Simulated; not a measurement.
**BF2H3O4Si: one molecule under many settings**

How do the results and run time of BF2H3O4Si respond when the settings are drawn wide?

Method: the settings change from run to run; program: unnamed code, Gaussian basis.

## Step 1: The geometry

The structure was relaxed beforehand with PBE0-D4 in a triple-zeta def2 set.

SMILES `O[Si](O)(O)OB(F)F`, 11 atoms, charge 0, spin multiplicity 1.

Atoms are counted from 1 here; the program's logs count them from 0.

Bond lengths: O1–Si2 1.619 Å, O1–H9 0.957 Å, Si2–O3 1.621 Å, Si2–O4 1.630 Å, Si2–O5 1.647 Å, O3–H10 0.959 Å, O4–H11 0.958 Å, O5–B6 1.336 Å, B6–F7 1.333 Å, B6–F8 1.318 Å. Angles: Si2–O1–H9 117.9°, O1–Si2–O3 104.2°, O1–Si2–O4 113.9°, O1–Si2–O5 109.8°, O3–Si2–O4 114.0°, O3–Si2–O5 112.3°, O4–Si2–O5 102.9°, Si2–O3–H10 117.4°, Si2–O4–H11 117.4°, Si2–O5–B6 133.5°, O5–B6–F7 121.7°, O5–B6–F8 121.1°, F7–B6–F8 117.2°.

## Step 2: B2GP-PLYP/cc-pVDZ

Options: coordinates scaled by 0.92, density fitting with cc-pVTZ-jkfit.

in.yaml reads:

```yaml
crystal:
  periodic: [false, false, false]
  atoms:
    - {symbol: O, position_ang: [1.001907, -1.775798, 0.039629]}
    - {symbol: Si, position_ang: [0.206077, -0.550180, 0.325861]}
    - {symbol: O, position_ang: [1.097195, 0.268946, 1.197472]}
    - {symbol: O, position_ang: [-1.142594, -0.825997, 0.920320]}
    - {symbol: O, position_ang: [-0.135022, 0.154185, -0.971347]}
    - {symbol: B, position_ang: [-0.354879, 1.327513, -1.265634]}
    - {symbol: F, position_ang: [-0.281296, 2.224607, -0.433377]}
    - {symbol: F, position_ang: [-0.647904, 1.644216, -2.398796]}
    - {symbol: H, position_ang: [0.644287, -2.386480, -0.484904]}
    - {symbol: H, position_ang: [0.837897, 1.091089, 1.383459]}
    - {symbol: H, position_ang: [-1.165593, -1.224633, 1.706270]}
basis:
  gaussian: {orbitals: cc-pVDZ, fitting: {mean_field: cc-pVTZ-jkfit}}
hamiltonian: {xc: {name: B2GP-PLYP}}
```

Command:

```bash
> dft run in.yaml --threads 4 --pin off --events-out ev --progress --plain --max-ram 11315MiB
```

The log of the run:

```text
Functional definition: B2GP-PLYP
  name "B2GP-PLYP"
  cite "Karton, Tarnopolsky, Lamère, Schatz & Martin, J. Phys. Chem. A 112, 12868 (2008) doi:10.1021/jp801805p"
  cite "Becke, Phys. Rev. A 38, 3098 (1988) doi:10.1103/PhysRevA.38.3098"
  cite "Lee, Yang & Parr, Phys. Rev. B 37, 785 (1988) doi:10.1103/PhysRevB.37.785"
  parameter a = 0.65
  parameter c = 0.36
  exchange = (1 - a)*b88_x + a*exact_x
  correlation = (1 - c)*lyp_c + c*(mp2_os + mp2_ss)
764 factors; integrals over basis functions are off by at most 1.5e-1 eV
mean field evaluation 1: about -22188.6785 eV, gradient 7.6e1 eV
mean field evaluation 2: about -22188.6805 eV, gradient 7.6e1 eV
mean field evaluation 4: about -22197.5389 eV, gradient 2.0e0 eV
mean field evaluation 8: about -22197.5482 eV, gradient 3.4e-2 eV
mean field evaluation 16: about -22197.5482 eV, gradient 2.3e-6 eV
mean field -22197.54823192 eV, -815.7448514846 hartree, gradient 2.3e-6 eV, S^2 0.000000; 0 other end points of the search recorded, 0 dependent functions left out
12 core orbitals not correlated: weight in the atoms' cores, before any rotation towards them, 1.000 or more for the frozen orbitals, at most 0.000 for the correlated occupied ones
reference -22197.54834247 eV, -815.7448555471 hartree; 24, 24 occupied and 95, 95 virtual orbitals, 764 factors
second order -38.25373695 eV of doubles, -0.00000000 eV of singles
Total energy: -22211.31968777 eV, -816.2509431524 hartree
```

It took 2.6 s on 4 threads of Arm Neoverse V1, shared host; peak memory 0.25 GiB.

## Step 3: B3LYP5/cc-pVTZ-DK

This run has finite nuclei.

in.yaml reads:

```yaml
crystal:
  periodic: [false, false, false]
  atoms:
    - {symbol: O, position_ang: [1.089029, -1.930216, 0.043075]}
    - {symbol: Si, position_ang: [0.223997, -0.598022, 0.354197]}
    - {symbol: O, position_ang: [1.192603, 0.292333, 1.301601]}
    - {symbol: O, position_ang: [-1.241950, -0.897823, 1.000348]}
    - {symbol: O, position_ang: [-0.146763, 0.167592, -1.055812]}
    - {symbol: B, position_ang: [-0.385738, 1.442948, -1.375689]}
    - {symbol: F, position_ang: [-0.305756, 2.418051, -0.471062]}
    - {symbol: F, position_ang: [-0.704244, 1.787192, -2.607387]}
    - {symbol: H, position_ang: [0.700312, -2.594000, -0.527070]}
    - {symbol: H, position_ang: [0.910757, 1.185967, 1.503760]}
    - {symbol: H, position_ang: [-1.266949, -1.331122, 1.854641]}
basis:
  gaussian: {orbitals: cc-pVTZ-DK, nuclear_model: gaussian}
hamiltonian: {xc: {name: B3LYP5}}
output: {forces: true}
```

Launched as before.

The log of the run, shortened:

```text
Functional definition: B3LYP5
  name "B3LYP5"
  cite "Stephens, Devlin, Chabalowski & Frisch, J. Phys. Chem. 98, 11623 (1994) doi:10.1021/j100096a001"
  cite "Becke, Phys. Rev. A 38, 3098 (1988) doi:10.1103/PhysRevA.38.3098"
  cite "Lee, Yang & Parr, Phys. Rev. B 37, 785 (1988) doi:10.1103/PhysRevB.37.785"
  cite "Vosko, Wilk & Nusair, Can. J. Phys. 58, 1200 (1980) doi:10.1139/p80-159"
[...]
1638 factors; their error is unknown
[...]
mean field -22261.63966125 eV, -818.1001680696 hartree, gradient 5.7e-5 eV, S^2 0.000000; 0 other end points of the search recorded, 0 dependent functions left out
[...]
reference -22261.63992635 eV, -818.1001778118 hartree; 36, 36 occupied and 250, 250 virtual orbitals, 1638 factors
Total energy: -22261.63992635 eV, -818.1001778118 hartree
Relativity: scalar
Atom 0 at     1.089029    -1.930216     0.043075 Å, force     0.258740    -0.321659    -0.052069 eV/Å
Atom 1 at     0.223997    -0.598022     0.354197 Å, force    -0.029509    -0.007539    -0.001594 eV/Å
Atom 2 at     1.192603     0.292333     1.301601 Å, force     0.278553     0.187936     0.244406 eV/Å
Atom 3 at    -1.241950    -0.897823     1.000348 Å, force    -0.376361    -0.063225     0.131854 eV/Å
Atom 4 at    -0.146763     0.167592    -1.055812 Å, force    -0.061292     0.065245    -0.290763 eV/Å
Atom 5 at    -0.385738     1.442948    -1.375689 Å, force     0.016903    -0.080613    -0.012310 eV/Å
Atom 6 at    -0.305756     2.418051    -0.471062 Å, force     0.004504     0.179851     0.136479 eV/Å
Atom 7 at    -0.704244     1.787192    -2.607387 Å, force    -0.058386     0.074864    -0.209014 eV/Å
Atom 8 at     0.700312    -2.594000    -0.527070 Å, force    -0.006920    -0.067965    -0.043807 eV/Å
Atom 9 at     0.910757     1.185967     1.503760 Å, force     0.004233     0.067413     0.028306 eV/Å
Atom 10 at    -1.266949    -1.331122     1.854641 Å, force    -0.030465    -0.034307     0.068512 eV/Å
Dipole moment:    -0.169064    -0.277152     0.302695 e Å
```

Run time: 8.5 s. Hardware: 4 threads of Arm Neoverse V1, shared host; peak memory 0.97 GiB.

Largest force 0.416 eV/Å, dipole 2.13 D.

## Step 4: PBEsol/6-31++G**

Options: charge +1, multiplicity 2, D3(BJ) dispersion.

in.yaml: that of step 3 with these lines changed.

```diff
@@ -15,4 +15,5 @@
 basis:
-  gaussian: {orbitals: cc-pVTZ-DK, nuclear_model: gaussian}
-hamiltonian: {xc: {name: B3LYP5}}
-output: {forces: true}
+  gaussian: {orbitals: "6-31++G**"}
+total_charge: 1
+magnetization: {spin_polarized: true, initial_magnetization: 1}
+hamiltonian: {xc: {name: PBEsol}, dispersion: d3bj}
```

The command is unchanged.

The log of the run:

```text
Functional definition: PBEsol
  name "PBEsol"
  cite "Perdew et al., Phys. Rev. Lett. 100, 136406 (2008) doi:10.1103/PhysRevLett.100.136406"
  cite "Perdew, Burke & Ernzerhof, Phys. Rev. Lett. 77, 3865 (1996) doi:10.1103/PhysRevLett.77.3865"
  parent pbesol
  exchange = pbesol_x
  correlation = pbesol_c
1516 factors; their error is unknown
mean field evaluation 1: about -22120.3876 eV, gradient 8.6e1 eV
mean field evaluation 2: about -22063.1775 eV, gradient 1.5e2 eV
mean field evaluation 4: about -22140.6635 eV, gradient 3.0e1 eV
mean field evaluation 8: about -22144.6871 eV, gradient 5.8e0 eV
mean field evaluation 16: about -22144.8482 eV, gradient 3.2e-2 eV
mean field evaluation 32: about -22142.7648 eV, gradient 1.6e1 eV
mean field evaluation 64: about -22144.4788 eV, gradient 3.9e0 eV
mean field -22144.78970805 eV, -813.8060114932 hartree, gradient 3.0e-5 eV, S^2 0.752057; 6 other end points of the search recorded, 0 dependent functions left out
reference -22144.78979042 eV, -813.8060145202 hartree; 36, 35 occupied and 138, 139 virtual orbitals, 1516 factors
Total energy: -22144.88097526 eV, -813.8093655012 hartree
```

It took 17 s on 4 threads of Arm Neoverse V1, shared host; peak memory 0.37 GiB.

⟨S²⟩ 0.752.

## Step 5: BLYP/6-31G

in.yaml: that of step 4 with these lines changed.

```diff
@@ -15,5 +15,3 @@
 basis:
-  gaussian: {orbitals: "6-31++G**"}
-total_charge: 1
-magnetization: {spin_polarized: true, initial_magnetization: 1}
-hamiltonian: {xc: {name: PBEsol}, dispersion: d3bj}
+  gaussian: {orbitals: 6-31G}
+hamiltonian: {xc: {name: BLYP}}
```

The command is unchanged.

The log of the run:

```text
Functional definition: BLYP
  name "BLYP"
  cite "Becke, Phys. Rev. A 38, 3098 (1988) doi:10.1103/PhysRevA.38.3098"
  cite "Lee, Yang & Parr, Phys. Rev. B 37, 785 (1988) doi:10.1103/PhysRevB.37.785"
  parameter beta = 0.0042
  parameter a = 0.04918
  parameter b = 0.132
  parameter c = 0.2533
  parameter d = 0.349
  exchange = b88_x(beta = beta)
  correlation = lyp_c(a = a, b = b, c = c, d = d)
1071 factors; their error is unknown
mean field evaluation 1: about -22203.0690 eV, gradient 1.1e2 eV
mean field evaluation 2: about -22149.2931 eV, gradient 2.0e2 eV
mean field evaluation 4: about -22224.5661 eV, gradient 1.3e1 eV
mean field evaluation 8: about -22224.8347 eV, gradient 1.9e-1 eV
mean field evaluation 16: about -22224.7396 eV, gradient 5.9e-5 eV
mean field -22224.73963441 eV, -816.7441170948 hartree, gradient 5.9e-5 eV, S^2 0.000000; 0 other end points of the search recorded, 0 dependent functions left out
reference -22224.73995621 eV, -816.7441289208 hartree; 36, 36 occupied and 46, 46 virtual orbitals, 1071 factors
Total energy: -22224.73995621 eV, -816.7441289208 hartree
```

It took 1 s on 4 threads of Arm Neoverse V1, shared host.

## Step 6: r2SCAN/cc-pVTZ

This run has atoms shaken by 0.08 Å, a point charge of 0.50 e beside it.

in.yaml reads:

```yaml
crystal:
  periodic: [false, false, false]
  atoms:
    - {symbol: O, position_ang: [1.097304, -1.942180, 0.127108]}
    - {symbol: Si, position_ang: [0.318129, -0.627838, 0.430674]}
    - {symbol: O, position_ang: [1.249838, 0.270745, 1.341962]}
    - {symbol: O, position_ang: [-1.069760, -0.820139, 1.027139]}
    - {symbol: O, position_ang: [-0.048959, 0.164277, -1.018890]}
    - {symbol: B, position_ang: [-0.298005, 1.462316, -1.452677]}
    - {symbol: F, position_ang: [-0.401842, 2.345044, -0.388360]}
    - {symbol: F, position_ang: [-0.744159, 1.604231, -2.479951]}
    - {symbol: H, position_ang: [0.589873, -2.608830, -0.502703]}
    - {symbol: H, position_ang: [1.000668, 1.376704, 1.571996]}
    - {symbol: H, position_ang: [-1.308035, -1.307553, 1.955093]}
basis:
  gaussian: {orbitals: cc-pVTZ, point_charges: [{charge: 0.50, position_ang: [4.917, -0.167, 0.336]}]}
hamiltonian: {xc: {name: r2SCAN}}
output: {forces: true}
```

Same command.

The log of the run, shortened:

```text
Functional definition: r2SCAN
  name "r2SCAN"
  cite "Furness, Kaplan, Ning, Perdew & Sun, J. Phys. Chem. Lett. 11, 8208 (2020) doi:10.1021/acs.jpclett.0c02405"
  cite "Furness, Kaplan, Ning, Perdew & Sun, J. Phys. Chem. Lett. 11, 9248 (2020) doi:10.1021/acs.jpclett.0c03077"
  parent r2scan
[...]
1627 factors; their error is unknown
[...]
mean field -22231.19679821 eV, -816.9814134877 hartree, gradient 7.8e-6 eV, S^2 0.000000; 0 other end points of the search recorded, 0 dependent functions left out
[...]
reference -22231.19681191 eV, -816.9814139914 hartree; 36, 36 occupied and 250, 250 virtual orbitals, 1627 factors
Total energy: -22231.19681191 eV, -816.9814139914 hartree
Atom 0 at     1.097304    -1.942180     0.127108 Å, force     0.226113    -4.811657    -2.681788 eV/Å
Atom 1 at     0.318129    -0.627838     0.430674 Å, force     0.577821     3.504972    -3.107580 eV/Å
Atom 2 at     1.249838     0.270745     1.341962 Å, force     1.071823     6.169941     2.451044 eV/Å
Atom 3 at    -1.069760    -0.820139     1.027139 Å, force    -5.853860    -2.762234     5.622772 eV/Å
Atom 4 at    -0.048959     0.164277    -1.018890 Å, force     1.108142     0.079440     0.062558 eV/Å
Atom 5 at    -0.298005     1.462316    -1.452677 Å, force     3.930515    -4.359401    16.037583 eV/Å
Atom 6 at    -0.401842     2.345044    -0.388360 Å, force     0.583714     0.271704    -1.417482 eV/Å
Atom 7 at    -0.744159     1.604231    -2.479951 Å, force    -5.224106     3.270244   -13.969864 eV/Å
Atom 8 at     0.589873    -2.608830    -0.502703 Å, force     1.720349     2.156423     2.082814 eV/Å
Atom 9 at     1.000668     1.376704     1.571996 Å, force     0.827642    -5.444184    -1.354973 eV/Å
Atom 10 at    -1.308035    -1.307553     1.955093 Å, force     1.138409     1.952522    -3.753028 eV/Å
Dipole moment:    -0.353014    -0.148522     0.096475 e Å
```

It took 7.5 s on 4 threads of Arm Neoverse V1, shared host; peak memory 0.45 GiB.

Largest force 17.078 eV/Å, dipole 1.90 D.

[end of part 1 of 2]
